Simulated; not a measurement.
# MgB2: stress in a strained cell

Aim: deform MgB2 (zz strain of -3 %) and compute stress, forces and field gradients with LAPW, PAW and all-electron datasets made for the crystal.

Computed with an electronic-structure code (DFT LDA, scalar-relativistic, unless a step's input says otherwise).

## Step 1: The structure to begin with

The structure is hexagonal, space group P6/mmm (No. 191). The conventional cell has a = 3.085 Å, b = 3.085 Å, c = 3.523 Å, α = 90.00°, β = 90.00°, γ = 120.00°. Mg (site symmetry 6/mmm) is surrounded by 12 B at 2.51 Å. B (site symmetry -6m2) has 3 B at 1.78 Å and 6 Mg at 2.51 Å as nearest neighbours.

Structure file:

```cif
data_structure
_symmetry_space_group_name_H-M 'P6/mmm'
_symmetry_Int_Tables_number 191
_cell_length_a 3.0850
_cell_length_b 3.0850
_cell_length_c 3.5230
_cell_angle_alpha 90.000
_cell_angle_beta 90.000
_cell_angle_gamma 120.000
_cell_volume 29.04
loop_
_atom_site_label
_atom_site_type_symbol
_atom_site_symmetry_multiplicity
_atom_site_Wyckoff_symbol
_atom_site_fract_x
_atom_site_fract_y
_atom_site_fract_z
_atom_site_occupancy
Mg1 Mg 1 a 0.00000 0.00000 0.00000 1
B1 B 2 d 0.33333 0.66667 0.50000 1
```

The file gives the conventional cell by its symmetry; the runs use the cell typed in the input.

Atoms are numbered in the order of the input: Mg1, B2, B3.

## Step 2: The deformed structure

Space group P6/mmm before, P6/mmm after.

## Step 3: All-electron LAPW

The input, input.yaml:

```yaml
crystal:
  lattice:
    - [3.0850007055, 0.0, 0.0]
    - [-1.5425003528, 2.6716889817, 0.0]
    - [0.0, 0.0, 3.41731]
  atoms:
    - { symbol: Mg, position: [0.0, 0.0, 0.0] }
    - { symbol: B, position: [0.3333333333, 0.6666666667, 0.5] }
    - { symbol: B, position: [0.6666666667, 0.3333333333, 0.5] }
kpoints:
  mp_grid: { grid: [12, 12, 9] }
  band_path:
    path:
      - [0.0, 0.0, 0.0]
      - [0.5, 0.0, 0.0]
      - [0.3333333333, 0.3333333333, 0.0]
      - [0.0, 0.0, 0.0]
      - [0.0, 0.0, 0.5]
      - [0.5, 0.0, 0.5]
      - [0.3333333333, 0.3333333333, 0.5]
      - [0.0, 0.0, 0.5]
      - [0.5, 0.0, 0.5]
    npoints: 5
scf:
  occupations: { method: fermi_dirac, width: 0.05 }
hamiltonian:
  xc: lda
  pseudopotentials: { kind: all_electron, lapw: { basis_error: 0.0005 } }
output:
  forces: true
  stress: true
  eigenvalues: true
```

The run is started by

```
dft run input.yaml --threads 1 --pin off --max-ram 6144MiB --backend cpu --events-out ev --progress --plain --runs-dir out
```

Standard output, shortened:

```text
LAPW: plane waves up to 9.315 Å⁻¹, error target 5.0e-4 eV per atom; small_component_spin mean_spin; B in spheres of 0.891 Å, 5 of its electrons in bands, Dirac shells []; Mg in spheres of 1.084 Å, 10 of its electrons in bands, Dirac shells []
[...]
Pseudopotentials: kind: all_electron
Pseudopotential: Mg, LAPW, valence charge 10, Koelling and Harmon's equation, gaussian nucleus
Pseudopotential: B, LAPW, valence charge 5, Koelling and Harmon's equation, gaussian nucleus
Functional definition: SPW92
[...]
Crystal: 3 atoms, lattice volume = 28.166 Å³
Basis set: ecut = 330.5666711981769 eV, 389 PW (Γ), exchange–correlation at level 2
Bands: 14, of which v1, the nominal top of the filled ones, is band 10 counted from 1 (9 counted from 0)
Symmetry: 24 space group operations
Space group: P6/mmm (ITA 191), of the structure as read, at distance tolerance 3.0e-5 Å
k-points: 95 of 1296
[...]
SCF iter   1: F=—  HF=-6771.562321 eV  |F-HF|=—  |Δ(HF+E_count)|=         —  Δρ=8.73e-2  dr2=3.95e0  ethr=1.97e-2  ⟨swp⟩=2.0  Hψ=9639  notcnv=0
[...]
SCF iter   7: F=-6769.848031 eV  HF=-6769.848031 eV  |F-HF|=8.00e-8  |Δ(HF+E_count)|=   5.55e-6  Δρ=1.37e-5  dr2=9.27e-8  ethr=7.61e-8  ⟨swp⟩=3.0  Hψ=3541  notcnv=0
[...]
NSCF: frozen V_eff on 41 k-points
SCF converged after 7 iterations
Free energy (F): -6769.848031 eV
[...]
E sigma→0 (E₀):  -6769.845968 eV
Entropy (-TS):   -0.004125 eV (-1.375 meV/atom)
Fermi energy:    9.208536 eV
[...]
--- Forces (eV/Å), atoms counted from 1 ---
  atom   1  Mg     0.00000000     0.00000000     0.00000000
  atom   2  B      0.00000000    -0.00000000     0.00000000
  atom   3  B     -0.00000000     0.00000000     0.00000000
[...]
--- Stress (GPa, compression-positive) ---
       -7.560551      -0.000000       0.000000
       -0.000000      -7.560551       0.000000
        0.000000       0.000000       1.581640
  P = ⅓ Tr σ = -4.5132 GPa (-45.132 kbar)
--- Band table (eV; the first three rows and the last of 95) ---
  k-point 0: bands = ["-160.7295", "-160.7151", "-65.0446", "-32.4579", "-32.4579", "-32.4572", "-3.1725", "6.6245", "9.4893", "9.4893", "11.5205", "15.3531", "15.3531", "17.3179"]
[...]
```

It took 8 s on 1 thread of Intel Xeon 6975P-C (Granite Rapids), shared host; peak memory 0.39 GiB.

In short: pressure -4.51 GPa; no gap.

## Step 4: PAW on the default files

The input, input.yaml:

```yaml
crystal:
  lattice:
    - [3.0850007055, 0.0, 0.0]
    - [-1.5425003528, 2.6716889817, 0.0]
    - [0.0, 0.0, 3.41731]
  atoms:
    - { symbol: Mg, position: [0.0, 0.0, 0.0] }
    - { symbol: B, position: [0.3333333333, 0.6666666667, 0.5] }
    - { symbol: B, position: [0.6666666667, 0.3333333333, 0.5] }
kpoints:
  mp_grid: { grid: [12, 12, 9] }
scf:
  occupations: { method: fermi_dirac, width: 0.05 }
hamiltonian:
  xc: lda
  pseudopotentials: { kind: paw }
output:
  forces: true
  stress: true
  eigenvalues: true
  efg: { contact_densities: true }
```

The run is started by

```
dft run input.yaml --threads 1 --pin off --max-ram 6144MiB --backend cpu --events-out ev --progress --plain --runs-dir out
```

Standard output, shortened:

```text
[...]
Pseudopotentials: kind: paw
Pseudopotential: Mg, paw, valence charge 10, recommended cutoff 420 eV (normal)
Pseudopotential: B, paw, valence charge 3, recommended cutoff 420 eV (normal)
[... 1 set-up line as earlier in the session ...]
[...]
Crystal: 3 atoms, lattice volume = 28.166 Å³
Basis set: ecut = 420 eV, 563 PW (Γ)
Bands: 12, of which v1, the nominal top of the filled ones, is band 8 counted from 1 (7 counted from 0)
[... 2 set-up lines as earlier in the session ...]
k-points: 95 of 1296
[...]
SCF iter   1: F=—  HF=-2201.590042 eV  |F-HF|=—  |Δ(HF+E_count)|=         —  Δρ=6.63e-3  dr2=4.83e-3  ethr=1.77e-3  ⟨swp⟩=5.3  Hψ=6163  notcnv=0
[...]
SCF iter   6: F=-2201.585713 eV  HF=-2201.585713 eV  |F-HF|=2.09e-8  |Δ(HF+E_count)|=   1.83e-7  Δρ=1.82e-5  dr2=7.59e-8  ethr=6.25e-10  ⟨swp⟩=3.6  Hψ=4227  notcnv=0
[...]
--- Stress (GPa, compression-positive) ---
       -7.537869      -0.000000       0.000000
       -0.000000      -7.537869       0.000000
        0.000000       0.000000       1.540428
  P = ⅓ Tr σ = -4.5118 GPa (-45.118 kbar)
--- PAW observables at the nuclei: V_zz in 10²¹ V/m², potentials from the cell's mean, atoms counted from 1 ---
  atom   1  Mg V_zz =    -0.226111   η = 0.0000   by run symmetry: allowed
            electrostatic potential = -1102.926882 V   contact ρ = 7714.474099 e/Å³
  atom   2  B  V_zz =    +1.678481   η = 0.0000   by run symmetry: allowed
            electrostatic potential = -326.271541 V   contact ρ = 475.822509 e/Å³
  atom   3  B  V_zz =    +1.678481   η = 0.0000   by run symmetry: allowed
            electrostatic potential = -326.271541 V   contact ρ = 475.822509 e/Å³
--- Band table (eV; the first three rows and the last of 95) ---
  k-point 0: bands = ["-65.0051", "-32.4261", "-32.4261", "-32.4235", "-3.1296", "6.6699", "9.5360", "9.5360", "11.5641", "15.3979", "15.3979", "17.3599"]
[...]
```

It took 1.6 s on 1 thread of Intel Xeon 6975P-C (Granite Rapids), shared host; peak memory 0.39 GiB.

In short: pressure -4.51 GPa; no gap; Vzz Mg1 -0.23 (η = 0.00), B2 1.68 (η = 0.00) (10²¹ V/m²).

## Step 5: Datasets made for this crystal

Edit input.yaml of step 4 so:

```diff
@@ -15,3 +15,3 @@
   xc: lda
-  pseudopotentials: { kind: paw }
+  pseudopotentials: { kind: all_electron, datasets: crystal }
 output:
```

The run is started by

```
dft run input.yaml --threads 1 --pin off --max-ram 6144MiB --backend cpu --events-out ev --progress --plain --runs-dir out
```

Standard output, shortened:

```text
[...]
[... 1 set-up line as earlier in the session ...]
Pseudopotential: Mg, paw, valence charge 10, recommended cutoff 320 eV (normal), Koelling and Harmon's equation, gaussian nucleus
Pseudopotential: B, paw, valence charge 3, recommended cutoff 320 eV (normal), Koelling and Harmon's equation, gaussian nucleus
[... 1 set-up line as earlier in the session ...]
[...]
Crystal: 3 atoms, lattice volume = 28.166 Å³
Basis set: ecut = 320 eV, 363 PW (Γ)
Bands: 8, of which v1, the nominal top of the filled ones, is band 4 counted from 1 (3 counted from 0)
[... 2 set-up lines as earlier in the session ...]
k-points: 95 of 1296
[...]
SCF iter   1: F=—  HF=-6771.043286 eV  |F-HF|=—  |Δ(HF+E_count)|=         —  Δρ=9.16e-2  dr2=3.89e0  ethr=4.77e-2  ⟨swp⟩=2.0  Hψ=4315  notcnv=0
[...]
  atom   3  B     -0.00000000     0.00000000     0.00000000
[...]
--- Stress (GPa, compression-positive) ---
       -7.563645       0.000000       0.000000
        0.000000      -7.563645       0.000000
        0.000000       0.000000       1.580311
  P = ⅓ Tr σ = -4.5157 GPa (-45.157 kbar)
  It holds what live shells' own plane waves past their cutoff add
--- PAW observables at the nuclei: V_zz in 10²¹ V/m², potentials from the cell's mean, atoms counted from 1 ---
  atom   1  Mg V_zz =    -0.226968   η = 0.0000   by run symmetry: allowed
            electrostatic potential = -1100.965136 V   contact ρ = 7718.737587 e/Å³
  atom   2  B  V_zz =    +1.697403   η = 0.0000   by run symmetry: allowed
            electrostatic potential = -324.292001 V   contact ρ = 475.851304 e/Å³
  atom   3  B  V_zz =    +1.697403   η = 0.0000   by run symmetry: allowed
            electrostatic potential = -324.292001 V   contact ρ = 475.851304 e/Å³
--- Band table (eV; the first three rows and the last of 95) ---
  k-point 0: bands = ["-3.1726", "6.6244", "9.4890", "9.4890", "11.5205", "15.3529"]
[...]
```

Run time: 6.3 s. Hardware: 1 thread of Intel Xeon 6975P-C (Granite Rapids), shared host; peak memory 0.45 GiB.

Result: pressure -4.52 GPa; no gap; Vzz Mg1 -0.23 (η = 0.00), B2 1.70 (η = 0.00) (10²¹ V/m²).

## Step 6: Stress and forces compared

Stress (GPa, compression positive):

```
          method     xx     yy    zz    yz    xz    xy
            LAPW  -7.56  -7.56  1.58  0.00  0.00  0.00
             PAW  -7.54  -7.54  1.54  0.00  0.00  0.00
crystal datasets  -7.56  -7.56  1.58  0.00  0.00  0.00
```

| method | pressure (GPa) | Vzz Mg1 (10²¹ V/m²) | Vzz B2 (10²¹ V/m²) | SCF cycles, all passes |
| --- | --- | --- | --- | --- |
| LAPW | -4.51 | – | – | 7 |
| PAW | -4.51 | -0.23 | 1.68 | 6 |
| crystal datasets | -4.52 | -0.23 | 1.70 | 7 |

## Step 7: What came out

| quantity | value |
| --- | --- |
| pressure | LAPW -4.51, PAW -4.51, crystal datasets -4.52 GPa |
| largest shear or deviatoric stress (LAPW) | 6.09 GPa |

The largest part of the stress beyond the pressure is 6.09 GPa in size, in the zz component; the atoms are carried along and not relaxed. No run of the undeformed cell stands beside it, so the pressure holds what the given cell had before the change. PAW: stress within 0.04 GPa of LAPW. Crystal datasets: stress within 0.01 GPa of LAPW.
